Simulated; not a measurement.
**Na2Au: further runs on the relaxed cell**

This session takes Na2Au and sets out to relax it again with other functionals.

Program: an electronic-structure code. Level of theory: DFT PBE, scalar-relativistic, plane waves, PAW. These are calculated values, not measurements.

1 further run of the same task is left out (set aside as unsound or not needed).

### Step 1. The structure to begin with

Symmetry: I4/mcm, No. 140, tetragonal system. Conventional cell: a = 7.363 Å, b = 7.363 Å, c = 5.705 Å, α = 90.00°, β = 90.00°, γ = 90.00°. Na (site symmetry m2m) has 4 Au at 3.08 Å and 2 Na at 3.28 Å as nearest neighbours. Au (site symmetry 422) is surrounded by 2 Au at 2.85 Å and 8 Na at 3.08 Å.

Structure file:

```cif
data_structure
_symmetry_space_group_name_H-M 'P 1'
_symmetry_Int_Tables_number 1
_cell_length_a 5.9364
_cell_length_b 5.9364
_cell_length_c 5.9364
_cell_angle_alpha 103.349
_cell_angle_beta 103.349
_cell_angle_gamma 122.564
_cell_volume 154.63
loop_
_atom_site_label
_atom_site_type_symbol
_atom_site_fract_x
_atom_site_fract_y
_atom_site_fract_z
_atom_site_occupancy
Na1 Na 0.67260 0.17260 0.84519 1
Na2 Na 0.17260 0.32740 0.50000 1
Na3 Na 0.32740 0.82740 0.15481 1
Na4 Na 0.82740 0.67260 0.50000 1
Au1 Au 0.25000 0.25000 0.00000 1
Au2 Au 0.75000 0.75000 0.00000 1
```

This cell was relaxed beforehand with the same method: volume 25.77 Å³/atom, gap on the mesh none (metal).

### Step 2. The cell under PBEsol

input.yaml reads:

```yaml
crystal:
  lattice:
    - [-3.6813529044, 3.6813529044, 2.8524731861]
    - [3.6813529044, -3.6813529044, 2.8524731861]
    - [3.6813529044, 3.6813529044, -2.8524731861]
  atoms:
    - { symbol: Na, position: [0.6725953766, 0.1725953766, 0.8451907532] }
    - { symbol: Na, position: [0.1725953766, 0.3274046234, 0.5] }
    - { symbol: Na, position: [0.3274046234, 0.8274046234, 0.1548092468] }
    - { symbol: Na, position: [0.8274046234, 0.6725953766, 0.5] }
    - { symbol: Au, position: [0.25, 0.25, 0.0] }
    - { symbol: Au, position: [0.75, 0.75, 0.0] }
basis:
  ecutwfc: 420
kpoints:
  mp_grid: { grid: [8, 8, 8] }
hamiltonian:
  xc: pbesol
scf:
  occupations: { method: gaussian, width: 0.1 }
output:
  forces: true
  stress: true
  eigenvalues: true
relax:
  adjacent_minimum: "off"
  f_tol: 0.005
  max_steps: 50
  cell: { stress_tol: 0.05 }
```

Launch:

```bash
> dft run input.yaml --threads 2 --pin off --max-ram 5120MiB --backend cpu --events-out ev --progress --plain --runs-dir out
```

The program printed:

```text
Warning: RAYON_NUM_THREADS=2 ignored (pool sized by the plan → 2); use --threads N
Engine: dft, x86_64-unknown-linux-gnu
Pseudopotentials: kind: paw
Pseudopotential: Na, paw, valence charge 9, recommended cutoff 420 eV (normal), Na.paw
Pseudopotential: Au, paw, valence charge 19, recommended cutoff 420 eV (normal), Au.paw
Functional definition: PBEsol
  exchange = pbesol_x
  correlation = pbesol_c
Crystal: 6 atoms, lattice volume = 154.631 Å³
Basis set: ecut = 420 eV, 3017 PW (Γ), exchange–correlation on 80×80×80 points (8 copies of the dense FFT grid, shifted against one another)
Bands: 45, of which v1, the nominal top of the filled ones, is band 37 counted from 1 (36 counted from 0)
Symmetry: 16 space group operations
Space group: I4/mcm (ITA 140), of the structure as read, at distance tolerance 5.4e-5 Å
k-points: 59 of 512
Non-local potential: Na, projectors of the file, l = 0: 3, l = 1: 2, l = 2: 1
Non-local potential: Au, projectors of the file, l = 0: 3, l = 1: 2, l = 2: 2, l = 3: 1
PAW form: soft (Blöchl's): semilocal exchange-correlation on the pseudo side does not see the compensation charge
PAW frozen core: Na, regenerated for the run's functional, and the local potential with it (the file was generated under x = pbe(κ = 0.804, μ = 0.2195149727645171), c = pbe(β = 0.06672455060314922))
PAW frozen core: Au, regenerated for the run's functional, and the local potential with it (the file was generated under x = pbe(κ = 0.804, μ = 0.2195149727645171), c = pbe(β = 0.06672455060314922))
PAW one-centre angular grid: Na, 110 points (default); XC on 64 Gauss nodes
PAW one-centre angular grid: Au, 590 points (default); XC on 64 Gauss nodes
Initial density: superposition of atomic densities (neutral atoms: chi_scale 0, normalization atom), corrected by the library's trained network
Initial wavefunctions: pseudopotential atomic-orbital guess
Functional: x = pbesol(κ = 0.804, μ = 0.12345679012345678), c = pbesol(β = 0.046)
SCF iter   1: F=—  HF=-31918.961649 eV  |F-HF|=—  |Δ(HF+E_count)|=         —  Δρ=2.67e-3  dr2=1.16e-2  ethr=1.77e-3  ⟨swp⟩=7.6  Hψ=10065  notcnv=0  defer=9
preconditioner: auto → Kerker (q_TF=auto, 2.413 Å⁻¹)  [metal: Δε(μ)=0.030 eV  Ē_g=6.959 eV  σ=0.100 eV  W_gap=0.17  n_scr=34 (ndim 8)  ℏωp=15.2 eV  f_vac=0.000  D(μ)=1.87/eV (n_scr^D=12)]
SCF iter   2: F=—  HF=-31918.959944 eV  |F-HF|=—  |Δ(HF+E_count)|=   1.70e-3  Δρ=1.29e-3  dr2=6.58e-3  ethr=1.57e-5  ⟨swp⟩=2.2  Hψ=4128  notcnv=0  defer=12
SCF iter   3: F=—  HF=-31918.958504 eV  |F-HF|=—  |Δ(HF+E_count)|=   1.44e-3  Δρ=5.33e-4  dr2=2.36e-3  ethr=8.90e-6  ⟨swp⟩=1.5  Hψ=2560  notcnv=0  defer=12
SCF iter   4: F=—  HF=-31918.957815 eV  |F-HF|=—  |Δ(HF+E_count)|=   6.90e-4  Δρ=2.25e-4  dr2=1.07e-4  ethr=3.19e-6  ⟨swp⟩=2.0  Hψ=3259  notcnv=0  defer=12
SCF iter   5: F=—  HF=-31918.957789 eV  |F-HF|=—  |Δ(HF+E_count)|=   2.58e-5  Δρ=8.65e-5  dr2=1.95e-5  ethr=1.45e-7  ⟨swp⟩=2.7  Hψ=4453  notcnv=0  defer=12
SCF iter   6: F=—  HF=-31918.957800 eV  |F-HF|=—  |Δ(HF+E_count)|=   1.12e-5  Δρ=2.74e-5  dr2=2.88e-6  ethr=2.64e-8  ⟨swp⟩=1.9  Hψ=2767  notcnv=0  defer=12
SCF iter   7: F=—  HF=-31918.957800 eV  |F-HF|=—  |Δ(HF+E_count)|=   3.11e-7  Δρ=1.01e-5  dr2=2.35e-7  ethr=3.89e-9  ⟨swp⟩=2.0  Hψ=3277  notcnv=0  defer=12
SCF iter   8: F=-31918.957800 eV  HF=-31918.957800 eV  |F-HF|=3.68e-9  |Δ(HF+E_count)|=   1.03e-8  Δρ=3.52e-6  dr2=2.40e-8  ethr=1.35e-10  ⟨swp⟩=9.1  Hψ=10606  notcnv=0
SCF 1 converged in 8 iterations: F = -31918.957800 eV  dr2 = 2.40e-8
relax step   1: F+E_penalty+E_count = -31918.95779987 eV  Δ(F+E_penalty+E_count) = +0.000e0 eV  max|allowed force component| = 2.964e-2 eV/Å  Δτ_max = 0.0000 Å  P = -1.357 GPa  Ω = 154.631 Å³  (8 SCF iters, dr2 threshold 1.00e-7 eV, accepted)
Crystal: 6 atoms, lattice volume = 149.537 Å³
Basis set: ecut = 420 eV, 2929 PW (Γ), exchange–correlation on 80×80×80 points (8 copies of the dense FFT grid, shifted against one another)
Initial density: handed on by an earlier stage of this run
Initial wavefunctions: those handed on with the density
iter 1 solved again at ethr=9.33e-5 eV; its pass at ethr=3.10e-3 eV (dr2=6.90e-2 eV) is discarded
SCF iter   1: F=—  HF=-31919.010453 eV  |F-HF|=—  |Δ(HF+E_count)|=         —  Δρ=4.45e-3  dr2=6.93e-2  ethr=9.33e-5  ⟨swp⟩=1.3  Hψ=12409  notcnv=0
preconditioner: auto → Kerker (q_TF=auto, 2.426 Å⁻¹)  [metal: Δε(μ)=0.049 eV  Ē_g=6.939 eV  σ=0.100 eV  W_gap=0.26  n_scr=34 (ndim 8)  ℏωp=15.5 eV  f_vac=0.002  D(μ)=2.44/eV (n_scr^D=12)]
SCF iter   2: F=—  HF=-31918.996718 eV  |F-HF|=—  |Δ(HF+E_count)|=   1.37e-2  Δρ=1.83e-3  dr2=1.35e-2  ethr=9.33e-5  ⟨swp⟩=1.9  Hψ=2945  notcnv=0
SCF iter   3: F=—  HF=-31918.993506 eV  |F-HF|=—  |Δ(HF+E_count)|=   3.21e-3  Δρ=7.35e-4  dr2=2.14e-3  ethr=1.83e-5  ⟨swp⟩=1.9  Hψ=2985  notcnv=0
SCF iter   4: F=—  HF=-31918.992827 eV  |F-HF|=—  |Δ(HF+E_count)|=   6.80e-4  Δρ=1.92e-4  dr2=9.94e-5  ethr=2.89e-6  ⟨swp⟩=2.0  Hψ=3410  notcnv=0
SCF iter   5: F=—  HF=-31918.992817 eV  |F-HF|=—  |Δ(HF+E_count)|=   9.55e-6  Δρ=6.07e-5  dr2=6.78e-6  ethr=1.34e-7  ⟨swp⟩=2.7  Hψ=4432  notcnv=0
SCF iter   6: F=-31918.992816 eV  HF=-31918.992817 eV  |F-HF|=1.86e-7  |Δ(HF+E_count)|=   5.47e-7  Δρ=2.01e-5  dr2=4.47e-7  ethr=8.11e-10  ⟨swp⟩=5.0  Hψ=13130  notcnv=0
SCF 2 converged in 6 iterations: F = -31918.992816 eV  dr2 = 4.47e-7
relax step   2: F+E_penalty+E_count = -31918.99281639 eV  Δ(F+E_penalty+E_count) = -3.502e-2 eV  max|allowed force component| = 6.769e-3 eV/Å  Δτ_max = 0.0019 Å  P = -0.417 GPa  Ω = 149.537 Å³  energy of the carried Pulay correction = +3.609e-4 eV  (6 SCF iters, dr2 threshold 6.00e-7 eV, accepted)
Crystal: 6 atoms, lattice volume = 147.294 Å³
Basis set: ecut = 420 eV, 2873 PW (Γ), exchange–correlation on 80×80×80 points (8 copies of the dense FFT grid, shifted against one another)
iter 1 solved again at ethr=1.79e-5 eV; its pass at ethr=3.10e-3 eV (dr2=1.32e-2 eV) is discarded
SCF iter   1: F=—  HF=-31918.999159 eV  |F-HF|=—  |Δ(HF+E_count)|=         —  Δρ=1.89e-3  dr2=1.32e-2  ethr=1.79e-5  ⟨swp⟩=1.3  Hψ=11090  notcnv=0
preconditioner: auto → Kerker (q_TF=auto, 2.433 Å⁻¹)  [metal: Δε(μ)=0.042 eV  Ē_g=7.082 eV  σ=0.100 eV  W_gap=0.23  n_scr=34 (ndim 8)  ℏωp=15.6 eV  f_vac=0.002  D(μ)=2.39/eV (n_scr^D=12)]
SCF iter   2: F=—  HF=-31918.996528 eV  |F-HF|=—  |Δ(HF+E_count)|=   2.63e-3  Δρ=8.15e-4  dr2=2.94e-3  ethr=1.79e-5  ⟨swp⟩=1.9  Hψ=2846  notcnv=0
SCF iter   3: F=—  HF=-31918.995826 eV  |F-HF|=—  |Δ(HF+E_count)|=   7.02e-4  Δρ=3.29e-4  dr2=4.31e-4  ethr=3.98e-6  ⟨swp⟩=2.0  Hψ=3089  notcnv=0
SCF iter   4: F=—  HF=-31918.995708 eV  |F-HF|=—  |Δ(HF+E_count)|=   1.19e-4  Δρ=8.37e-5  dr2=2.17e-5  ethr=5.83e-7  ⟨swp⟩=2.1  Hψ=3463  notcnv=0
SCF iter   5: F=—  HF=-31918.995703 eV  |F-HF|=—  |Δ(HF+E_count)|=   4.60e-6  Δρ=2.49e-5  dr2=1.11e-6  ethr=2.94e-8  ⟨swp⟩=2.0  Hψ=2862  notcnv=0
SCF iter   6: F=-31918.995703 eV  HF=-31918.995703 eV  |F-HF|=3.57e-8  |Δ(HF+E_count)|=   5.87e-8  Δρ=1.04e-5  dr2=1.32e-7  ethr=8.11e-10  ⟨swp⟩=5.9  Hψ=10509  notcnv=0
SCF 3 converged in 6 iterations: F = -31918.995703 eV  dr2 = 1.32e-7
relax step   3: F+E_penalty+E_count = -31918.99570284 eV  Δ(F+E_penalty+E_count) = -2.886e-3 eV  max|allowed force component| = 1.207e-3 eV/Å  Δτ_max = 0.0026 Å  P = +0.032 GPa  Ω = 147.294 Å³  energy of the carried Pulay correction = +5.237e-4 eV  (6 SCF iters, dr2 threshold 6.00e-7 eV, accepted)
Crystal: 6 atoms, lattice volume = 147.389 Å³
Basis set: ecut = 420 eV, 2881 PW (Γ), exchange–correlation on 80×80×80 points (8 copies of the dense FFT grid, shifted against one another)
iter 1 solved again at ethr=1.41e-7 eV; its pass at ethr=3.10e-3 eV (dr2=1.05e-4 eV) is discarded
SCF iter   1: F=—  HF=-31918.995787 eV  |F-HF|=—  |Δ(HF+E_count)|=         —  Δρ=1.59e-4  dr2=6.13e-5  ethr=1.41e-7  ⟨swp⟩=2.2  Hψ=10894  notcnv=0
preconditioner: auto → Kerker (q_TF=auto, 2.432 Å⁻¹)  [metal: Δε(μ)=0.030 eV  Ē_g=7.141 eV  σ=0.100 eV  W_gap=0.17  n_scr=34 (ndim 8)  ℏωp=15.6 eV  f_vac=0.002  D(μ)=2.27/eV (n_scr^D=12)]
SCF iter   2: F=—  HF=-31918.995801 eV  |F-HF|=—  |Δ(HF+E_count)|=   1.39e-5  Δρ=7.52e-5  dr2=1.33e-5  ethr=8.29e-8  ⟨swp⟩=2.0  Hψ=3049  notcnv=0
SCF iter   3: F=—  HF=-31918.995789 eV  |F-HF|=—  |Δ(HF+E_count)|=   1.25e-5  Δρ=2.09e-5  dr2=1.66e-6  ethr=1.80e-8  ⟨swp⟩=2.0  Hψ=3295  notcnv=0
SCF iter   4: F=—  HF=-31918.995788 eV  |F-HF|=—  |Δ(HF+E_count)|=   4.40e-7  Δρ=7.02e-6  dr2=1.09e-7  ethr=2.24e-9  ⟨swp⟩=2.0  Hψ=3417  notcnv=0
SCF iter   5: F=-31918.995788 eV  HF=-31918.995788 eV  |F-HF|=1.08e-8  |Δ(HF+E_count)|=   2.74e-8  Δρ=2.53e-6  dr2=1.38e-8  ethr=4.38e-11  ⟨swp⟩=4.8  Hψ=8605  notcnv=0
SCF 4 converged in 5 iterations: F = -31918.995788 eV  dr2 = 1.38e-8
relax step   4: F+E_penalty+E_count = -31918.99578837 eV  Δ(F+E_penalty+E_count) = -8.553e-5 eV  max|allowed force component| = 1.903e-5 eV/Å  Δτ_max = 0.0001 Å  P = -0.004 GPa  Ω = 147.389 Å³  energy of the carried Pulay correction = +5.167e-4 eV  (5 SCF iters, dr2 threshold 3.24e-8 eV, accepted)
Initial wavefunctions: pseudopotential atomic-orbital guess (no wavefunctions were taken with the density)
iter 1 solved again at ethr=1.13e-7 eV; its pass at ethr=3.10e-3 eV (dr2=8.33e-5 eV) is discarded
SCF iter   1: F=—  HF=-31918.995153 eV  |F-HF|=—  |Δ(HF+E_count)|=         —  Δρ=5.93e-5  dr2=8.81e-7  ethr=1.13e-7  ⟨swp⟩=3.1  Hψ=16235  notcnv=0
preconditioner: auto → Kerker (q_TF=auto, 2.432 Å⁻¹)  [metal: Δε(μ)=0.031 eV  Ē_g=7.138 eV  σ=0.100 eV  W_gap=0.17  n_scr=34 (ndim 8)  ℏωp=15.6 eV  f_vac=0.001  D(μ)=2.28/eV (n_scr^D=12)]
SCF iter   2: F=—  HF=-31918.995169 eV  |F-HF|=—  |Δ(HF+E_count)|=   1.62e-5  Δρ=2.97e-5  dr2=2.01e-7  ethr=1.19e-9  ⟨swp⟩=2.0  Hψ=4812  notcnv=0
SCF iter   3: F=—  HF=-31918.995169 eV  |F-HF|=—  |Δ(HF+E_count)|=   1.64e-7  Δρ=4.75e-6  dr2=6.06e-9  ethr=2.71e-10  ⟨swp⟩=2.0  Hψ=4642  notcnv=0
SCF iter   4: F=—  HF=-31918.995169 eV  |F-HF|=—  |Δ(HF+E_count)|=   6.50e-9  Δρ=5.90e-7  dr2=6.25e-10  ethr=8.19e-12  ⟨swp⟩=2.0  Hψ=4779  notcnv=0
SCF iter   5: F=-31918.995169 eV  HF=-31918.995169 eV  |F-HF|=3.27e-11  |Δ(HF+E_count)|=  4.00e-11  Δρ=1.55e-7  dr2=5.66e-11  ethr=1.00e-12  ⟨swp⟩=4.3  Hψ=11500  notcnv=0
SCF 5 converged in 5 iterations: F = -31918.995169 eV  dr2 = 5.66e-11
relax step   5: F+E_penalty+E_count = -31918.99516905 eV  Δ(F+E_penalty+E_count) = +6.193e-4 eV  max|allowed force component| = 4.605e-5 eV/Å  Δτ_max = 0.0000 Å  P = +0.000 GPa  Ω = 147.389 Å³  stress off target by 1.87e-2 GPa  SCF on the basis re-selected at this cell (its energy is not comparable with the rows above)  (5 SCF iters)
basis re-selected at this cell: Δ(F+E_penalty+E_count) = +6.193e-4 eV, ΔP = +0.004 GPa vs the last step (what re-selecting the basis moved, of the pressure what is left beyond the Pulay correction that the steps carried, after the strain that the cell walked since its last selection, with what the two solves' SCF thresholds leave and, on support functions, any second-order correction that the steps lacked; it is no measure of the basis error at this ecutwfc). This SCF's stress stands 1.87e-2 GPa from its target on what of the cell is left free (relax.cell.stress_tol is 5.00e-2 GPa) and its largest allowed force component is 4.61e-5 eV/Å (relax.f_tol is 5.00e-3 eV/Å): within both
SCF converged after 5 iterations
Free energy (F): -31918.995169 eV
Harris-Foulkes:  -31918.995169 eV  (|F-HF|=3.27e-11)
Internal energy: -31918.983781 eV  (E = F + TS)
E sigma→0 (E₀):  -31918.989475 eV
Entropy (-TS):   -0.011388 eV (-1.898 meV/atom)
Fermi energy:    6.749677 eV
--- Per-component energies (eV) ---
  E_band       = -1700.545926
  E_kinetic    = 1694.802932
  E_local      = -11460.499357  (includes V_loc(G=0)·N_el)
  E_nonlocal   = 615.791849
  E_hartree    = 4540.194619
  E_xc         = -606.548979
  E_vxc        = -747.484289  (∫ρ·V_xc dr)
  E_paw        = -20144.468104  (= ΣΔE_a)
  E_vpaw       = -883.549397  (= ΣTr[D̂ρ^β])
  E_aug_tail   = 0.002648  (compensation charges beyond the density's cutoff)
  E_ewald      = -6559.097123
  E_core_change = 0.837733  (= ΣΔE_core)
  E_smearing   = -0.011388  (= −TS)
  E_closure    = 0.000000  (closes the sum)
  Σ components = -31918.995169   (vs F -31918.995169, Δ=0.00e0)
--- Forces (eV/Å), atoms counted from 1 ---
  atom   1  Na    -0.00004605    -0.00004605     0.00000000
  atom   2  Na     0.00004605    -0.00004605     0.00000000
  atom   3  Na     0.00004605     0.00004605     0.00000000
  atom   4  Na    -0.00004605     0.00004605     0.00000000
  atom   5  Au    -0.00000000    -0.00000000     0.00000000
  atom   6  Au     0.00000000    -0.00000000     0.00000000
  max |Σ_I F_I| component: 7.37e-18 eV/Å
--- Stress (GPa, compression-positive) ---
       -0.009306       0.000000      -0.000000
        0.000000      -0.009306      -0.000000
       -0.000000      -0.000000       0.018674
  P = ⅓ Tr σ = 0.0000 GPa (0.000 kbar)
--- Band table (eV; the first three rows and the last of 59) ---
  k-point 0: bands = ["-98.7114", "-98.7043", "-50.1926", "-50.0892", "-50.0892", "-50.0736", "-50.0736", "-50.0156", "-45.4167", "-45.4144", "-45.4097", "-45.4097", "-17.5573", "-17.5573", "-17.5478", "-17.5428", "-17.5166", "-17.5166", "-17.5059", "-17.4884", "-17.4681", "-17.4681", "-17.4612", "-17.4564", "0.2261", "1.7329", "1.8283", "1.8283", "2.4199", "2.6592", "3.0001", "3.0379", "3.5354", "3.9113", "3.9113", "7.5170", "7.5419", "7.5419", "8.1063", "8.8679", "9.5296", "9.5296", "9.9705", "10.7009", "12.0517"]
  k-point 1: bands = ["-98.7114", "-98.7043", "-50.1926", "-50.0892", "-50.0892", "-50.0736", "-50.0736", "-50.0156", "-45.4166", "-45.4144", "-45.4098", "-45.4097", "-17.5578", "-17.5574", "-17.5468", "-17.5430", "-17.5170", "-17.5164", "-17.5050", "-17.4889", "-17.4690", "-17.4686", "-17.4609", "-17.4565", "0.2531", "1.7816", "1.8258", "1.8392", "2.4341", "2.6473", "3.0046", "3.0296", "3.5153", "3.9113", "3.9114", "6.4840", "7.6199", "8.0295", "8.3584", "8.7061", "9.2727", "9.9026", "10.2156", "11.1108", "11.7345"]
  k-point 2: bands = ["-98.7114", "-98.7043", "-50.1926", "-50.0893", "-50.0892", "-50.0736", "-50.0736", "-50.0156", "-45.4162", "-45.4145", "-45.4100", "-45.4097", "-17.5591", "-17.5578", "-17.5457", "-17.5412", "-17.5189", "-17.5159", "-17.5024", "-17.4903", "-17.4708", "-17.4696", "-17.4603", "-17.4569", "0.3165", "1.8199", "1.8662", "1.9195", "2.4841", "2.6191", "3.0074", "3.0155", "3.4712", "3.9112", "3.9115", "5.4653", "7.7708", "7.9152", "8.5232", "8.8747", "8.8995", "10.5574", "10.6862", "11.3252", "11.6605"]
  k-point 58: bands = ["-98.7114", "-98.7043", "-50.1926", "-50.0893", "-50.0893", "-50.0736", "-50.0736", "-50.0156", "-45.4147", "-45.4147", "-45.4105", "-45.4102", "-17.5722", "-17.5478", "-17.5432", "-17.5287", "-17.5287", "-17.5186", "-17.4954", "-17.4954", "-17.4858", "-17.4609", "-17.4609", "-17.4568", "0.4974", "1.8947", "1.8947", "2.4215", "2.6746", "2.8041", "2.9337", "3.0495", "3.2400", "3.9115", "3.9115", "5.4026", "5.4026", "6.7281", "6.9399", "7.7986", "11.6035", "11.6035", "12.1141", "12.2821", "13.8140"]
--- Relaxed structure (4 steps of the walk, 4 accepted, 1 SCFs on fresh bases) ---
  F+E_penalty+E_count = -31918.99516905 eV   max|allowed force component| = 4.605e-5 eV/Å   (the final SCF, on the basis selected at the relaxed cell)
  cell:  # Å, volume = 147.3889 Å³
    - [-3.6411760162080307, 3.6411760162080307, 2.779210450087887]
    - [3.6411760162080307, -3.6411760162080307, 2.779210450087887]
    - [3.6411760162080307, 3.6411760162080307, -2.779210450087887]
  atoms:
    - { symbol: Na, position: [0.6721554661560396, 0.1721554661560395, 0.8443109323120791] }
    - { symbol: Na, position: [0.1721554661560395, 0.32784453384396056, 0.5] }
    - { symbol: Na, position: [0.3278445338439605, 0.8278445338439606, 0.1556890676879211] }
    - { symbol: Na, position: [0.8278445338439606, 0.6721554661560396, 0.5] }
    - { symbol: Au, position: [0.25, 0.25, 4.6017481575424514e-21] }
    - { symbol: Au, position: [0.7500000000000001, 0.7500000000000001, 4.6017481575424454e-21] }
```

Wall time 90 s (2 threads of AMD EPYC (Zen 3), shared host); peak memory 0.63 GiB.

Step by step:

```
step  E - E(step 1) (eV/cell)  largest force component (eV/Å)  pressure (GPa)  volume (Å³)
   1                   0.0000                          0.0296           -1.36       154.63
   2                  -0.0350                          0.0068           -0.42       149.54
   3                  -0.0379                          0.0012            0.03       147.29
   4                  -0.0380                          0.0000            0.00       147.39
   5                  -0.0374                          0.0000            0.00       147.39
```

Step 1 is the start. Step 5 repeats the geometry before it on a plane-wave basis chosen anew for that cell, so its energy need not be comparable with the rows above.

Lengths and angles in the start's conventional setting:

|  | before | after | change |
| --- | --- | --- | --- |
| a (Å) | 7.363 | 7.282 | -1.1 % |
| b (Å) | 7.363 | 7.282 | -1.1 % |
| c (Å) | 5.705 | 5.558 | -2.6 % |
| volume (Å³/atom) | 25.77 | 24.56 | -4.7 % |
| shortest distance (Å) | 2.852 | 2.779 | -2.6 % |
| space group (0.01 Å) | I4/mcm | I4/mcm | same |

The run keeps the 16 symmetry operations of the start, so it could not have lowered the symmetry.

(Part 1 of 4 ends here.)
